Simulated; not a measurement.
**Mo3Pt (Pm-3m): relaxation of cell and ions, by script**

A script is to give a relaxation of cell and ions; the system is Mo3Pt (Pm-3m).

Computed with an electronic-structure code through its Python package. Level of theory: DFT LDA, plane waves, PAW.

## Step 1: The structure

It takes space group Pm-3m (No. 221, cubic). The conventional cell has a = 3.974 Å, b = 3.974 Å, c = 3.974 Å, α = 90.00°, β = 90.00°, γ = 90.00°. Around Mo (site symmetry 4/mmm) lie 8 Mo at 2.81 Å and 4 Pt at 2.81 Å. Pt (site symmetry m-3m) is surrounded by 12 Mo at 2.81 Å.

No structure file is read: the coordinates are typed or built in the script.

## Step 2: Script

vcrelax.py

```python
'''Variable-cell relaxation of Mo3Pt.'''

from dataclasses import dataclass

import dft as az
from ase import Atoms
from ase.neighborlist import neighbor_list
import matplotlib.pyplot as plt
import numpy as np


@dataclass
class Settings:
    functional: str = 'lda'
    kmesh: tuple[int, ...] = (5, 5, 5)
    width_ev: float = 0.1
    fmax: float = 0.03


cfg = Settings()

def edges_and_angles(cell):
    cell = np.asarray(cell)
    a, b, c = np.linalg.norm(cell, axis=1)
    cosines = cell[1] @ cell[2] / (b * c), cell[0] @ cell[2] / (a * c), cell[0] @ cell[1] / (a * b)
    return (a, b, c, *np.degrees(np.arccos(cosines)))

lattice = az.Lattice.of(
    (3.973984, 0.0, 0.0),
    (0.0, 3.973984, 0.0),
    (0.0, 0.0, 3.973984),
)
sites = [
    ('Mo', (0.0, 0.5, 0.5)),
    ('Mo', (0.5, 0.0, 0.5)),
    ('Mo', (0.5, 0.5, 0.0)),
    ('Pt', (0.0, 0.0, 0.0)),
]
mo3pt = az.Crystal(lattice=lattice)
for symbol, position in sites:
    mo3pt = mo3pt.atom(symbol, position)

# every cell quantity that the symmetry leaves free
base = (
    mo3pt.calculation()
    .functional(cfg.functional)
    .basis(41 * az.Ry)
    .kpoints(*cfg.kmesh)
    .occupations(az.OccupationsMethod.FERMI_DIRAC, width=cfg.width_ev)
    .relax(force_tolerance=cfg.fmax, cell=True)
)
steps = []


def follow(event):
    if event['event'] != 'relax_step':
        return
    row = event['data']
    steps.append(row)
    print(f'step {row["step"]:3d}  E = {row["lagrangian_ev"]:.5f} eV  largest force component = {row["allowed_force_max_ev_ang"]:.4f} eV/A  P = {row["pressure_gpa"]:.3f} GPa')


res = base.session().plan(threads=1).execute(on_event=follow)
rep = res.report

first, last = steps[0], steps[-1]
symbols = [site.symbol for site in res.lattice.sites]
print(f'energy gained {first["lagrangian_ev"] - last["lagrangian_ev"]:.4f} eV in {len(steps) - 1} steps')
for label, vectors in (('before', first['cell_ang']), ('after', res.lattice.cell_ang)):
    print(label, 'a b c (A) {:.4f} {:.4f} {:.4f}  angles {:.2f} {:.2f} {:.2f}'.format(*edges_and_angles(vectors)), f' V = {abs(np.linalg.det(vectors)):.3f} A^3')
print('final stress xx yy zz (GPa, compression positive):', np.round(np.diag(rep['stress_gpa']), 3) + 0.0)

final = Atoms(symbols, positions=last['positions_ang'], cell=res.lattice.cell_ang, pbc=True)
i, j, d = neighbor_list('ijd', final, 4.5)
print('neighbours within 1.1 times the shortest distance of each atom (A)')
for atom in range(len(final)):
    near = [m for m in np.argsort(d) if i[m] == atom]
    shell = [m for m in near if d[m] < 1.1 * d[near[0]]]
    print(f'{symbols[atom]}{atom} ({len(shell)}):', ', '.join(f'{symbols[j[m]]} {d[m]:.3f}' for m in shell))

change = np.array(last['positions_ang']) @ np.linalg.inv(last['cell_ang']) - np.array(first['positions_ang']) @ np.linalg.inv(first['cell_ang'])
moved = np.linalg.norm(change @ np.array(last['cell_ang']), axis=1)
print('displacement within the cell, strain taken out (A):', ' '.join(f'{s}:{d:.3f}' for s, d in zip(symbols, moved)))

fig, (top, bottom) = plt.subplots(2, 1, sharex=True, figsize=(4.5, 4))
top.plot([s['lagrangian_ev'] - last['lagrangian_ev'] for s in steps], 'o-')
top.set_ylabel('E - E(final) (eV)')
bottom.semilogy([max(s['allowed_force_max_ev_ang'], 1e-6) for s in steps], 's-')
bottom.set(xlabel='step', ylabel='largest force (eV/A)')
fig.tight_layout()
fig.savefig('relax.png', dpi=100)

print('relaxed fractional positions')
for site in res.lattice.sites:
    print(f'  {site.symbol:2s}', ' '.join(f'{v % 1:8.5f}' for v in np.round(site.position_frac, 5)))

print('%-22s %14.5f eV' % ('F = E - TS', rep['free_energy_ev']))
print('%-22s %14.5f eV' % ('E', rep['internal_energy_ev']))
print('%-22s %14.5f eV' % ('Harris-Foulkes', rep['harris_foulkes_ev']))
print('%-22s %14.5f eV' % ('Fermi level', rep['fermi_energy_ev']))
```

## Step 3: Running it

Launch:

```
$ python vcrelax.py
```

What it wrote:

```text
step   1  E = -26773.94099 eV  largest force component = 0.0000 eV/A  P = -14.919 GPa
step   2  E = -26773.58436 eV  largest force component = 0.0000 eV/A  P = 34.448 GPa
step   3  E = -26774.10525 eV  largest force component = 0.0000 eV/A  P = -2.518 GPa
step   4  E = -26774.10929 eV  largest force component = 0.0000 eV/A  P = -0.061 GPa
step   5  E = -26774.10930 eV  largest force component = 0.0000 eV/A  P = -0.001 GPa
step   6  E = -26774.10922 eV  largest force component = 0.0000 eV/A  P = -0.001 GPa
energy gained 0.1682 eV in 5 steps
before a b c (A) 3.9740 3.9740 3.9740  angles 90.00 90.00 90.00  V = 62.759 A^3
after a b c (A) 3.9002 3.9002 3.9002  angles 90.00 90.00 90.00  V = 59.326 A^3
final stress xx yy zz (GPa, compression positive): [-0.001 -0.001 -0.001]
neighbours within 1.1 times the shortest distance of each atom (A)
Mo0 (12): Mo 2.758, Mo 2.758, Mo 2.758, Mo 2.758, Pt 2.758, Pt 2.758, Mo 2.758, Mo 2.758, Mo 2.758, Pt 2.758, Pt 2.758, Mo 2.758
Mo1 (12): Pt 2.758, Pt 2.758, Mo 2.758, Mo 2.758, Mo 2.758, Mo 2.758, Pt 2.758, Mo 2.758, Pt 2.758, Mo 2.758, Mo 2.758, Mo 2.758
Mo2 (12): Pt 2.758, Pt 2.758, Mo 2.758, Mo 2.758, Pt 2.758, Mo 2.758, Mo 2.758, Pt 2.758, Mo 2.758, Mo 2.758, Mo 2.758, Mo 2.758
Pt3 (12): Mo 2.758, Mo 2.758, Mo 2.758, Mo 2.758, Mo 2.758, Mo 2.758, Mo 2.758, Mo 2.758, Mo 2.758, Mo 2.758, Mo 2.758, Mo 2.758
displacement within the cell, strain taken out (A): Mo:0.000 Mo:0.000 Mo:0.000 Pt:0.000
relaxed fractional positions
  Mo  0.00000  0.50000  0.50000
  Mo  0.50000  0.00000  0.50000
  Mo  0.50000  0.50000  0.00000
  Pt  0.00000  0.00000  0.00000
F = E - TS               -26774.10922 eV
E                        -26773.99902 eV
Harris-Foulkes           -26774.10922 eV
Fermi level                  22.24950 eV
```

It took 19 s on 1 thread of AMD EPYC 7R43 (Zen 3), shared host; peak memory 0.51 GiB.

## Step 4: What the engine kept of the run

The report of the run holds:

```csv
item,value
SCF cycles in all,41
k-points solved,10
plane waves,1791
bands,36
valence electrons,60
free energy (eV),-26774.10922
Fermi level (eV),22.250
"lowest empty less highest filled level on the mesh, by band count (eV)",-3.565
pressure (GPa; positive when compressed),0.00
```

## Step 5: Path of the relaxation

The steps of the relaxation:

| step | energy from step 1 (eV/cell) | largest force component (eV/Å) | pressure (GPa) | volume (Å³) |
| --- | --- | --- | --- | --- |
| 1 | 0.0000 | 0.0000 | -14.92 | 62.76 |
| 2 | 0.3566 | 0.0000 | 34.45 | 54.02 |
| 3 | -0.1643 | 0.0000 | -2.52 | 59.83 |
| 4 | -0.1683 | 0.0000 | -0.06 | 59.34 |
| 5 | -0.1683 | 0.0000 | 0.00 | 59.33 |
| 6 | -0.1682 | 0.0000 | 0.00 | 59.33 |

Step 1 is the start. Step 6 repeats the geometry before it on a plane-wave basis chosen anew for that cell, so its energy need not be comparable with the rows above. Step 2 was tried and not accepted.

|  | before | after | change |
| --- | --- | --- | --- |
| a (Å) | 3.974 | 3.900 | -1.9 % |
| b (Å) | 3.974 | 3.900 | -1.9 % |
| c (Å) | 3.974 | 3.900 | -1.9 % |
| volume (Å³/atom) | 15.69 | 14.83 | -5.5 % |
| shortest distance (Å) | 2.810 | 2.758 | -1.9 % |
| space group (0.01 Å) | Pm-3m | Pm-3m | same |

The run keeps the 48 symmetry operations of the start, so it could not have lowered the symmetry.

[end of part 1 of 2]
